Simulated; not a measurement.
# CH₃AlF₂S: one molecule under many settings

How do the results and run time of CH₃AlF₂S respond when the settings are drawn wide?

Program: an electronic-structure code, Gaussian basis. Level of theory: the settings change from run to run. These are calculated values, not measurements.

## Step 1: The molecule

The geometry comes from an earlier relaxation with PBE0-D4 in a triple-zeta def2 set; it is a stationary point, not always the lowest conformer.

SMILES `C[S][Al]([F])[F]`, 8 atoms, charge 0, spin multiplicity 1.

Atoms are counted from 1 here; the program's logs count them from 0.

Bond lengths: C1–S2 1.828 Å, C1–H6 1.089 Å, C1–H7 1.089 Å, C1–H8 1.088 Å, S2–Al3 2.143 Å, Al3–F4 1.637 Å, Al3–F5 1.642 Å. Angles: S2–C1–H6 108.4°, S2–C1–H7 108.1°, S2–C1–H8 112.1°, H6–C1–H7 109.5°, H6–C1–H8 109.4°, H7–C1–H8 109.3°, C1–S2–Al3 100.8°, S2–Al3–F4 120.9°, S2–Al3–F5 120.3°, F4–Al3–F5 118.8°.

## Step 2: SPW92/pcseg-2

Options: atoms shaken by 0.15 Å, a grid of angular degree 47.

in.yaml

```yaml
crystal:
  periodic: [false, false, false]
  atoms:
    - {symbol: C, position_ang: [-0.774829, -0.147153, 1.372295]}
    - {symbol: S, position_ang: [0.833648, -1.179937, 0.120167]}
    - {symbol: Al, position_ang: [0.761044, 0.317699, -1.411666]}
    - {symbol: F, position_ang: [1.979400, -0.648429, -2.573186]}
    - {symbol: F, position_ang: [0.041911, 2.019275, -1.481858]}
    - {symbol: H, position_ang: [-1.453126, -0.784494, 1.104657]}
    - {symbol: H, position_ang: [-0.206231, -0.109321, 2.112565]}
    - {symbol: H, position_ang: [-0.854639, 1.014864, 0.729512]}
basis:
  gaussian: {orbitals: pcseg-2, final_grid: {core_spheres: 20, valence_spheres: 16, degree: 47}}
hamiltonian: {xc: {name: SPW92}}
```

Command:

```console
dft run in.yaml --threads 2 --pin off --events-out ev --progress --plain --max-ram 32768MiB --backend cpu
```

The log of the run:

```text
Functional definition: SPW92
  name "SPW92"
  cite "Dirac, Proc. Camb. Phil. Soc. 26, 376 (1930) doi:10.1017/S0305004100016108"
  cite "Slater, Phys. Rev. 81, 385 (1951) doi:10.1103/PhysRev.81.385"
  cite "Perdew & Wang, Phys. Rev. B 45, 13244 (1992) doi:10.1103/PhysRevB.45.13244"
  exchange = slater_x
  correlation = pw_c
1136 factors; their error is unknown
mean field evaluation 1: about -23830.7564 eV, gradient 8.7e1 eV
mean field evaluation 2: about -23758.9999 eV, gradient 2.0e2 eV
mean field evaluation 4: about -23844.1330 eV, gradient 3.0e1 eV
mean field evaluation 8: about -23846.3731 eV, gradient 5.8e-1 eV
mean field evaluation 16: about -23846.3273 eV, gradient 6.3e-4 eV
mean field -23846.32726016 eV, -876.3363631898 hartree, gradient 6.8e-5 eV, S^2 0.000000; 0 other end points of the search recorded, 0 dependent functions left out
reference -23846.32730908 eV, -876.3363649873 hartree; 28, 28 occupied and 172, 172 virtual orbitals, 1136 factors
Total energy: -23846.32730908 eV, -876.3363649873 hartree
```

It took 7.5 s on 2 threads, shared host.

## Step 3: SPW92/STO-3G

Set apart from the defaults: unrestricted orbitals, atoms shaken by 0.08 Å, relativity set to none.

in.yaml

```yaml
crystal:
  periodic: [false, false, false]
  atoms:
    - {symbol: C, position_ang: [-0.691879, -0.205112, 1.283990]}
    - {symbol: S, position_ang: [0.484136, -1.147156, 0.188810]}
    - {symbol: Al, position_ang: [0.869606, 0.073582, -1.552995]}
    - {symbol: F, position_ang: [1.979617, -0.331839, -2.724877]}
    - {symbol: F, position_ang: [0.237895, 1.608503, -1.526221]}
    - {symbol: H, position_ang: [-1.555047, -0.756245, 1.207749]}
    - {symbol: H, position_ang: [-0.334141, -0.128296, 2.188541]}
    - {symbol: H, position_ang: [-0.691941, 0.782927, 0.583615]}
basis:
  gaussian: {orbitals: STO-3G}
magnetization: {spin_polarized: true, initial_magnetization: 0}
hamiltonian: {xc: {name: SPW92}, pseudopotentials: {relativity: none}}
output: {forces: true}
```

The command is unchanged.

The log of the run:

```text
Functional definition: SPW92
  name "SPW92"
  cite "Dirac, Proc. Camb. Phil. Soc. 26, 376 (1930) doi:10.1017/S0305004100016108"
  cite "Slater, Phys. Rev. 81, 385 (1951) doi:10.1103/PhysRev.81.385"
  cite "Perdew & Wang, Phys. Rev. B 45, 13244 (1992) doi:10.1103/PhysRevB.45.13244"
  exchange = slater_x
  correlation = pw_c
449 factors; integrals over basis functions are off by at most 2.8e-5 eV
mean field evaluation 1: about -23546.0030 eV, gradient 2.0e1 eV
mean field evaluation 2: about -23535.5867 eV, gradient 4.7e1 eV
mean field evaluation 4: about -23549.0441 eV, gradient 2.6e0 eV
mean field evaluation 8: about -23549.0409 eV, gradient 2.3e-2 eV
mean field -23549.04089027 eV, -865.4112906043 hartree, gradient 3.7e-5 eV, S^2 0.000000; 0 other end points of the search recorded, 0 dependent functions left out
the calculation of the forces begins
reference -23549.04090891 eV, -865.4112912891 hartree; 28, 28 occupied and 8, 8 virtual orbitals, 449 factors
Total energy: -23549.04090891 eV, -865.4112912891 hartree
Atom 0 at    -0.691879    -0.205112     1.283990 Å, force     1.586812     3.046541   -10.606269 eV/Å
Atom 1 at     0.484136    -1.147156     0.188810 Å, force     0.773158    -0.572825    -0.348119 eV/Å
Atom 2 at     0.869606     0.073582    -1.552995 Å, force     0.073222     0.275855     0.705618 eV/Å
Atom 3 at     1.979617    -0.331839    -2.724877 Å, force    -0.872899     0.227664     0.790034 eV/Å
Atom 4 at     0.237895     1.608503    -1.526221 Å, force     0.246305    -0.836615    -0.066047 eV/Å
Atom 5 at    -1.555047    -0.756245     1.207749 Å, force    -3.350680    -1.209506     0.184704 eV/Å
Atom 6 at    -0.334141    -0.128296     2.188541 Å, force     2.452773     0.992563     6.376903 eV/Å
Atom 7 at    -0.691941     0.782927     0.583615 Å, force    -0.908692    -1.923677     2.963176 eV/Å
Dipole moment:    -0.108866     0.110083    -0.098038 e Å
```

Wall time 1.6 s (2 threads, shared host).

Largest force 11.149 eV/Å, dipole 0.88 D, ⟨S²⟩ 0.000.

## Step 4: BLYP/aug-cc-pVDZ

Set apart from the defaults: multiplicity 3, atoms shaken by 0.08 Å, D4 dispersion.

in.yaml

```yaml
crystal:
  periodic: [false, false, false]
  atoms:
    - {symbol: C, position_ang: [-0.620364, -0.259271, 1.177235]}
    - {symbol: S, position_ang: [0.441709, -1.114940, 0.255337]}
    - {symbol: Al, position_ang: [0.916888, 0.148829, -1.501577]}
    - {symbol: F, position_ang: [1.989654, -0.294803, -2.714178]}
    - {symbol: F, position_ang: [0.209053, 1.598810, -1.540522]}
    - {symbol: H, position_ang: [-1.676744, -0.828805, 1.109744]}
    - {symbol: H, position_ang: [-0.383549, -0.170540, 2.272180]}
    - {symbol: H, position_ang: [-0.743708, 0.699411, 0.836679]}
basis:
  gaussian: {orbitals: aug-cc-pVDZ}
magnetization: {spin_polarized: true, initial_magnetization: 2}
hamiltonian: {xc: {name: BLYP}, dispersion: d4}
output: {forces: true}
```

Same command.

The log of the run:

```text
Functional definition: BLYP
  name "BLYP"
  cite "Becke, Phys. Rev. A 38, 3098 (1988) doi:10.1103/PhysRevA.38.3098"
  cite "Lee, Yang & Parr, Phys. Rev. B 37, 785 (1988) doi:10.1103/PhysRevB.37.785"
  parameter beta = 0.0042
  parameter a = 0.04918
  parameter b = 0.132
  parameter c = 0.2533
  parameter d = 0.349
  exchange = b88_x(beta = beta)
  correlation = lyp_c(a = a, b = b, c = c, d = d)
1454 factors; their error is unknown
mean field evaluation 1: about -23937.6767 eV, gradient 5.9e1 eV
mean field evaluation 2: about -23840.5244 eV, gradient 1.6e2 eV
mean field evaluation 4: about -23951.1501 eV, gradient 1.1e1 eV
mean field evaluation 8: about -23951.6583 eV, gradient 2.5e-1 eV
mean field evaluation 16: about -23951.6185 eV, gradient 1.6e-3 eV
mean field evaluation 32: about -23943.5280 eV, gradient 2.9e1 eV
mean field evaluation 64: about -23950.8624 eV, gradient 6.9e-1 eV
mean field -23951.61850808 eV, -880.2057451817 hartree, gradient 1.6e-5 eV, S^2 2.003103; 6 other end points of the search recorded, 0 dependent functions left out
the calculation of the forces begins
reference -23951.61889761 eV, -880.2057594969 hartree; 29, 27 occupied and 121, 123 virtual orbitals, 1454 factors
Total energy: -23951.98781770 eV, -880.2193170602 hartree
Atom 0 at    -0.620364    -0.259271     1.177235 Å, force    -3.818849    -0.764172     3.457435 eV/Å
Atom 1 at     0.441709    -1.114940     0.255337 Å, force     2.366693    -4.830390     0.720707 eV/Å
Atom 2 at     0.916888     0.148829    -1.501577 Å, force     1.219097    -0.165398    -2.583074 eV/Å
Atom 3 at     1.989654    -0.294803    -2.714178 Å, force     0.810144    -0.459152    -0.579833 eV/Å
Atom 4 at     0.209053     1.598810    -1.540522 Å, force    -1.416048     2.751838     0.252129 eV/Å
Atom 5 at    -1.676744    -0.828805     1.109744 Å, force     1.621609     0.894166     0.293549 eV/Å
Atom 6 at    -0.383549    -0.170540     2.272180 Å, force    -0.110664    -0.562780    -0.350572 eV/Å
Atom 7 at    -0.743708     0.699411     0.836679 Å, force    -0.671980     3.135889    -1.210341 eV/Å
Dipole moment:    -0.593777    -0.400980     1.284599 e Å
```

Run time: 34 s. Hardware: 2 threads, shared host; peak memory 0.36 GiB.

Largest force 5.427 eV/Å, dipole 7.07 D, ⟨S²⟩ 2.003.

## Step 5: B97M-V/pcseg-2

Options: finite nuclei, the search for lower states set to off.

in.yaml

```yaml
crystal:
  periodic: [false, false, false]
  atoms:
    - {symbol: C, position_ang: [-0.685181, -0.190984, 1.173474]}
    - {symbol: S, position_ang: [0.485116, -1.211200, 0.207719]}
    - {symbol: Al, position_ang: [0.908146, 0.103348, -1.431667]}
    - {symbol: F, position_ang: [1.930358, -0.347135, -2.628219]}
    - {symbol: F, position_ang: [0.210071, 1.587676, -1.506263]}
    - {symbol: H, position_ang: [-1.638195, -0.714933, 1.221039]}
    - {symbol: H, position_ang: [-0.283000, -0.074990, 2.178411]}
    - {symbol: H, position_ang: [-0.835014, 0.791117, 0.729905]}
basis:
  gaussian: {orbitals: pcseg-2, nuclear_model: gaussian}
hamiltonian: {xc: {name: B97M-V}}
scf: {lower_state_search: off}
output: {forces: true}
```

Launched as before.

The log of the run:

```text
Functional definition: B97M-V
  name "B97M-V"
  cite "Mardirossian & Head-Gordon, J. Chem. Phys. 142, 074111 (2015) doi:10.1063/1.4907719"
  cite "Becke, J. Chem. Phys. 107, 8554 (1997) doi:10.1063/1.475007"
  cite "Vydrov & Van Voorhis, J. Chem. Phys. 133, 244103 (2010) doi:10.1063/1.3521275"
  # Of w^i u^j: cxij and so on, Table III.
  parameter cx00 = 1.000
  parameter cx01 = 1.308
  parameter cx02 = 1.901
  parameter cx10 = 0.416
  parameter cx11 = 3.070
  parameter css00 = 1.000
  parameter css02 = -1.855
  parameter css10 = -5.668
  parameter css32 = -20.497
  parameter css42 = -20.364
  parameter cos00 = 1.000
  parameter cos01 = 1.573
  parameter cos03 = -6.298
  parameter cos10 = 2.535
  parameter cos32 = -6.427
  parameter b = 6.0
  parameter c = 0.01
  gx(w, u) = cx00 + cx01*u + cx02*u^2 + (cx10 + cx11*u)*w
  gss(w, u) = css00 + css02*u^2 + css10*w + (css32*w^3 + css42*w^4)*u^2
  gos(w, u) = cos00 + cos01*u + cos03*u^3 + cos10*w + cos32*w^3*u^2
  exchange = spin_sum(e_x_unif_s*gx(b97_w, b97_u_x))
  correlation = spin_sum(e_c_pw_mod_same_spin*gss(b97_w, b97_u_same))
      + integral(e_c_pw_mod_opposite_spin*gos(b97_w_opposite, b97_u_opposite)) + vv10(b, c)
these checks for a lower state are left out or cut short: stability, starts, cluster_reference, orbital_swaps, neighbouring_geometries, increment
1136 factors; their error is unknown
mean field evaluation 1: about -23944.8528 eV, gradient 7.2e1 eV
mean field evaluation 2: about -23926.1487 eV, gradient 1.2e2 eV
mean field evaluation 4: about -23954.2476 eV, gradient 6.2e0 eV
mean field evaluation 8: about -23954.3342 eV, gradient 2.0e-1 eV
mean field evaluation 16: about -23954.2877 eV, gradient 1.4e-3 eV
mean field -23954.28767681 eV, -880.3038353233 hartree, gradient 2.7e-6 eV, S^2 0.000000; 0 other end points of the search recorded, 0 dependent functions left out
the calculation of the forces begins
reference -23954.28775660 eV, -880.3038382558 hartree; 28, 28 occupied and 172, 172 virtual orbitals, 1136 factors
Total energy: -23954.28775660 eV, -880.3038382558 hartree
Atom 0 at    -0.685181    -0.190984     1.173474 Å, force    -0.160582     0.122872     0.145315 eV/Å
Atom 1 at     0.485116    -1.211200     0.207719 Å, force     0.051825     0.053410    -0.118712 eV/Å
Atom 2 at     0.908146     0.103348    -1.431667 Å, force     0.034016     0.074426    -0.106707 eV/Å
Atom 3 at     1.930358    -0.347135    -2.628219 Å, force    -0.150368     0.068037     0.174896 eV/Å
Atom 4 at     0.210071     1.587676    -1.506263 Å, force     0.099582    -0.224376     0.020354 eV/Å
Atom 5 at    -1.638195    -0.714933     1.221039 Å, force     0.217944     0.140454     0.001794 eV/Å
Atom 6 at    -0.283000    -0.074990     2.178411 Å, force    -0.113221    -0.015672    -0.233774 eV/Å
Atom 7 at    -0.835014     0.791117     0.729905 Å, force     0.020803    -0.219151     0.116833 eV/Å
Dipole moment:    -0.270324     0.039586     0.371728 e Å
Checks for a lower state left out: stability, starts, cluster_reference, orbital_swaps, neighbouring_geometries, increment
```

Wall time 16 s (2 threads, shared host).

Largest force 0.260 eV/Å, dipole 2.22 D.

## Step 6: LC-wPBE/def2-SVPD

Edit in.yaml of step 5 so:

```diff
@@ -12,5 +12,4 @@
 basis:
-  gaussian: {orbitals: pcseg-2, nuclear_model: gaussian}
-hamiltonian: {xc: {name: B97M-V}}
-scf: {lower_state_search: off}
+  gaussian: {orbitals: def2-SVPD}
+hamiltonian: {xc: {name: LC-wPBE}}
 output: {forces: true}
```

Same command.

The log of the run:

```text
Functional definition: LC-wPBE
  name "LC-wPBE"
  cite "Vydrov & Scuseria, J. Chem. Phys. 125, 234109 (2006) doi:10.1063/1.2409292"
  cite "Heyd & Scuseria, J. Chem. Phys. 120, 7274 (2004) doi:10.1063/1.1668634"
  cite "Ernzerhof & Perdew, J. Chem. Phys. 109, 3313 (1998) doi:10.1063/1.476928"
  cite "Perdew, Burke & Ernzerhof, Phys. Rev. Lett. 77, 3865 (1996) doi:10.1103/PhysRevLett.77.3865"
  parent pbe
  parameter omega = 0.4/bohr
  exchange = pbe_x_sr(omega) + exact_x_lr(omega)
  correlation = pbe_c
1230 factors; their error is unknown
587 factors; integrals over basis functions are off by at most 4.1e-5 eV
mean field evaluation 1: about -23933.8711 eV, gradient 5.1e1 eV
mean field evaluation 2: about -23933.5331 eV, gradient 5.9e1 eV
mean field evaluation 4: about -23938.4187 eV, gradient 1.3e0 eV
mean field evaluation 8: about -23938.4278 eV, gradient 3.5e-2 eV
mean field evaluation 16: about -23938.3703 eV, gradient 8.1e-5 eV
mean field -23938.37029603 eV, -879.7188823688 hartree, gradient 6.3e-6 eV, S^2 0.000000; 0 other end points of the search recorded, 0 dependent functions left out
the calculation of the forces begins
reference -23938.37029603 eV, -879.7188823691 hartree; 28, 28 occupied and 113, 113 virtual orbitals, 1230 factors
Total energy: -23938.37029603 eV, -879.7188823691 hartree
Atom 0 at    -0.685181    -0.190984     1.173474 Å, force     0.282225    -0.275213    -0.213884 eV/Å
Atom 1 at     0.485116    -1.211200     0.207719 Å, force    -0.070750     0.125435     0.007139 eV/Å
Atom 2 at     0.908146     0.103348    -1.431667 Å, force    -0.182500    -0.585213     0.720883 eV/Å
Atom 3 at     1.930358    -0.347135    -2.628219 Å, force     0.576136    -0.259475    -0.670260 eV/Å
Atom 4 at     0.210071     1.587676    -1.506263 Å, force    -0.385226     0.792693    -0.021804 eV/Å
Atom 5 at    -1.638195    -0.714933     1.221039 Å, force    -0.220351    -0.083556     0.029304 eV/Å
Atom 6 at    -0.283000    -0.074990     2.178411 Å, force     0.057168     0.049778     0.224174 eV/Å
Atom 7 at    -0.835014     0.791117     0.729905 Å, force    -0.056703     0.235551    -0.075553 eV/Å
Dipole moment:    -0.276236     0.049223     0.372881 e Å
```

It took 10 s on 2 threads, shared host.

Largest force 0.946 eV/Å, dipole 2.24 D.

## Step 7: B97M-V/def2-TZVPD

Edit in.yaml of step 6 so:

```diff
@@ -12,4 +12,3 @@
 basis:
-  gaussian: {orbitals: def2-SVPD}
-hamiltonian: {xc: {name: LC-wPBE}}
-output: {forces: true}
+  gaussian: {orbitals: def2-TZVPD}
+hamiltonian: {xc: {name: B97M-V}}
```

Same command.

The log of the run:

```text
Functional definition: B97M-V
  name "B97M-V"
  cite "Mardirossian & Head-Gordon, J. Chem. Phys. 142, 074111 (2015) doi:10.1063/1.4907719"
  cite "Becke, J. Chem. Phys. 107, 8554 (1997) doi:10.1063/1.475007"
  cite "Vydrov & Van Voorhis, J. Chem. Phys. 133, 244103 (2010) doi:10.1063/1.3521275"
  # Of w^i u^j: cxij and so on, Table III.
  parameter cx00 = 1.000
  parameter cx01 = 1.308
  parameter cx02 = 1.901
  parameter cx10 = 0.416
  parameter cx11 = 3.070
  parameter css00 = 1.000
  parameter css02 = -1.855
  parameter css10 = -5.668
  parameter css32 = -20.497
  parameter css42 = -20.364
  parameter cos00 = 1.000
  parameter cos01 = 1.573
  parameter cos03 = -6.298
  parameter cos10 = 2.535
  parameter cos32 = -6.427
  parameter b = 6.0
  parameter c = 0.01
  gx(w, u) = cx00 + cx01*u + cx02*u^2 + (cx10 + cx11*u)*w
  gss(w, u) = css00 + css02*u^2 + css10*w + (css32*w^3 + css42*w^4)*u^2
  gos(w, u) = cos00 + cos01*u + cos03*u^3 + cos10*w + cos32*w^3*u^2
  exchange = spin_sum(e_x_unif_s*gx(b97_w, b97_u_x))
  correlation = spin_sum(e_c_pw_mod_same_spin*gss(b97_w, b97_u_same))
      + integral(e_c_pw_mod_opposite_spin*gos(b97_w_opposite, b97_u_opposite)) + vv10(b, c)
1278 factors; their error is unknown
mean field evaluation 1: about -23945.6389 eV, gradient 7.0e1 eV
mean field evaluation 2: about -23926.4081 eV, gradient 1.3e2 eV
mean field evaluation 4: about -23954.5299 eV, gradient 5.9e0 eV
mean field evaluation 8: about -23954.6123 eV, gradient 1.7e-1 eV
mean field evaluation 16: about -23954.5931 eV, gradient 7.0e-4 eV
mean field -23954.59306111 eV, -880.3150579894 hartree, gradient 5.1e-5 eV, S^2 0.000000; 0 other end points of the search recorded, 0 dependent functions left out
reference -23954.59314853 eV, -880.3150612022 hartree; 28, 28 occupied and 205, 205 virtual orbitals, 1278 factors
Total energy: -23954.59314853 eV, -880.3150612022 hartree
```

It took 25 s on 2 threads, shared host; peak memory 0.42 GiB.

## Step 8: BHLYP/def2-TZVPP

Options: charge -1, multiplicity 2, restricted open-shell orbitals, atoms shaken by 0.15 Å, D3(BJ) with three-body dispersion.

in.yaml

```yaml
crystal:
  periodic: [false, false, false]
  atoms:
    - {symbol: C, position_ang: [-0.841095, -0.146744, 1.141576]}
    - {symbol: S, position_ang: [0.480832, -1.131781, 0.275653]}
    - {symbol: Al, position_ang: [0.829754, -0.048947, -1.370772]}
    - {symbol: F, position_ang: [2.209480, -0.335661, -2.619951]}
    - {symbol: F, position_ang: [0.409886, 1.679575, -1.563224]}
    - {symbol: H, position_ang: [-1.465823, -0.559005, 1.362914]}
    - {symbol: H, position_ang: [-0.173613, 0.028661, 2.403770]}
    - {symbol: H, position_ang: [-0.782575, 0.940614, 0.630031]}
basis:
  gaussian: {orbitals: def2-TZVPP}
total_charge: -1
magnetization: {spin_polarized: false, initial_magnetization: 1}
hamiltonian: {xc: {name: BHLYP}, dispersion: d3bjatm}
output: {forces: true}
```

Launched as before.

The log of the run:

```text
Functional definition: BHLYP
  name "BHLYP"
  cite "Becke, J. Chem. Phys. 98, 1372 (1993) doi:10.1063/1.464304"
  cite "Becke, Phys. Rev. A 38, 3098 (1988) doi:10.1103/PhysRevA.38.3098"
  cite "Lee, Yang & Parr, Phys. Rev. B 37, 785 (1988) doi:10.1103/PhysRevB.37.785"
  parameter a = 0.5
  exchange = (1 - a)*b88_x + a*exact_x
  correlation = lyp_c
1388 factors; their error is unknown
mean field evaluation 1: about -23948.4691 eV, gradient 3.6e1 eV
mean field evaluation 2: about -23947.2946 eV, gradient 4.5e1 eV
mean field evaluation 4: about -23952.2731 eV, gradient 2.6e0 eV
mean field evaluation 8: about -23952.3190 eV, gradient 2.0e-1 eV
mean field evaluation 16: about -23952.4082 eV, gradient 6.6e-3 eV
mean field evaluation 32: about -23951.7584 eV, gradient 6.4e0 eV
mean field -23952.40823264 eV, -880.2347670240 hartree, gradient 5.6e-5 eV, S^2 0.750000; 2 other end points of the search recorded, 0 dependent functions left out
the calculation of the forces begins
reference -23952.40841381 eV, -880.2347736818 hartree; 29, 28 occupied and 190, 191 virtual orbitals, 1388 factors
Total energy: -23952.66847337 eV, -880.2443306945 hartree
Atom 0 at    -0.841095    -0.146744     1.141576 Å, force    26.833490    17.319268    -4.836207 eV/Å
Atom 1 at     0.480832    -1.131781     0.275653 Å, force    -0.773027    -2.371109     4.509142 eV/Å
Atom 2 at     0.829754    -0.048947    -1.370772 Å, force     0.325566     3.207881    -7.565225 eV/Å
Atom 3 at     2.209480    -0.335661    -2.619951 Å, force    -1.255749     0.341651     2.329088 eV/Å
Atom 4 at     0.409886     1.679575    -1.563224 Å, force     0.823860    -1.323959     1.005790 eV/Å
Atom 5 at    -1.465823    -0.559005     1.362914 Å, force   -22.469018   -14.028775     6.706799 eV/Å
Atom 6 at    -0.173613     0.028661     2.403770 Å, force    -2.267171    -0.189374    -3.667220 eV/Å
Atom 7 at    -0.782575     0.940614     0.630031 Å, force    -1.217952    -2.955583     1.517832 eV/Å
Dipole moment:    -0.267705    -0.088225     1.147681 e Å
```

It took 34 s on 2 threads, shared host; peak memory 0.98 GiB.

Largest force 32.301 eV/Å.

[end of part 1 of 2]
